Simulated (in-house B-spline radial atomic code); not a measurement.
**Np³¹⁺: two electrons outside a closed core**

Which levels has Np³¹⁺, how pure are their terms, and how much do the corrections beyond plain CI move them?

The numbers are computed with an in-house B-spline radial atomic code, version 1 (configuration interaction of two valence electrons in the frozen-core Dirac-Hartree-Fock potential, then with screened core-valence correlation, Breit and QED (CI+MBPT), no-pair Dirac, B-spline basis), except any that are marked as measured or tabulated.

## Step 1: The system

| Property | Result |
| --- | --- |
| element | neptunium (Z = 93) |
| charge | +31 |
| core | [Kr] 4d10 4f14 |
| nucleus | mass number 237, rms radius 5.744 fm |

## Step 2: The run, and its levels

Input settings, with the grid that the program derived:

```ini
basis_form = 3
Z = 93
core_configuration = [Kr] 4d10 4f14
rms_radius = 5.743554869145866
mass_number = 237
speed_of_light = 137.035999084
box_radius = 2.727
lmax = 6
intervals = 56
virtual_cutoff = 17298.0
```

On the command line:

```bash
> python run_mb.py task.json out
```

The settings stand in task.json.

The program writes no log. Results of the run, from its result record (rounded, main fields):

```text
{
  "status": "converged",
  "ion": ["5s1/2", -42.24644267, -42.20367121],
  "complete_below [hartree]": -77.77739198,
  "lowest_core_excitation [hartree]": 6.22518,
  "mean_screening": {"0": -0.013, "1": -0.0728, "2": -0.0242, "3": -0.0132, "4": -0.00601, "5": -0.00673, "6": -0.0179},
  "ci_size": 2746,
  "levels [hartree (two-electron valence energies)]": [
    {"J": 0, "odd": 0, "e": -83.0687988, "e_ci": -82.9656016, "match": 1.0, "conf": [["5s2", 0.996], ["5p2", 0.00411]], "term": "1S", "term_weight": 0.999, "jj": "1/2,1/2"},
    {"J": 0, "odd": 1, "e": -80.760856, "e_ci": -80.6841432, "match": 1.0, "conf": [["5s5p", 1.0]], "term": "3P", "term_weight": 1.0, "jj": "1/2,1/2"},
    {"J": 1, "odd": 1, "e": -80.5949, "e_ci": -80.4996316, "match": 1.0, "conf": [["5s5p", 0.999]], "term": "3P", "term_weight": 0.741, "jj": "1/2,1/2", "g": 1.3715},
    {"J": 0, "odd": 0, "e": -77.8898238, "e_ci": -77.7674314, "match": 1.0, "conf": [["5p2", 0.996], ["5s2", 0.00286]], "term": "3P", "term_weight": 0.697, "jj": "1/2,1/2"},
    {"J": 2, "odd": 1, "e": -77.8810685, "e_ci": -77.8003948, "match": 1.0, "conf": [["5s5p", 0.999]], "term": "3P", "term_weight": 1.0, "jj": "1/2,3/2", "g": 1.5012}
  ]
}
```

It took 4 min on 1 thread, shared host.

Fields of a level: J, parity (odd), the two-electron energy e with all corrections and e_ci from plain CI (hartree), match between the two, leading configurations in the ion's orbitals, term and its weight, jj label, Landé g.

Levels above complete_below are not shown. The record's own labels can count the outer n one higher than the tables below, which number each series by energy.

## Step 3: The levels above the ground level

Excitation energies (eV). The table gives the lowest levels of the complete part, and series are numbered by energy.

| level | purity | g | CI | CI+MBPT |
| --- | --- | --- | --- | --- |
| 5s2 1S0 | 1.00 | - | 0.00 | 0.00 |
| 5s5p 3P°0 | 1.00 | - | 62.08 | 62.80 |
| 5s5p 3P°1 | 0.74 | 1.371 | 67.10 | 67.32 |
| 5p2 3P0 | 0.70 | - | 141.45 | 140.93 |
| 5s5p 3P°2 | 1.00 | 1.501 | 140.55 | 141.17 |

## Step 4: Summary of results

| quantity | value |
| --- | --- |
| ground level | 5s2 1S0 |
| ionisation energy | 1110.8 eV (plain CI 1109.2 eV) |
| first excited level | 5s5p 3P°0 at 62.80 eV |
| largest CI block | 2746 |
| tabulated theoretical ionisation energy | 1130.0 ± 60 eV (NIST Atomic Spectra Database, ionization energies) |

What this shows: 5s2 1S0 lies lowest. Plain CI gives 1109.2 eV for ionisation, the corrected calculation 1110.8 eV. The lowest 5 levels have a mean term purity of 0.89, so spin-orbit coupling mixes the terms. The tabulated theoretical ionisation energy is 1130.0 ± 60 eV, so the final value is off by -1.7 %, within the tabulated uncertainty.
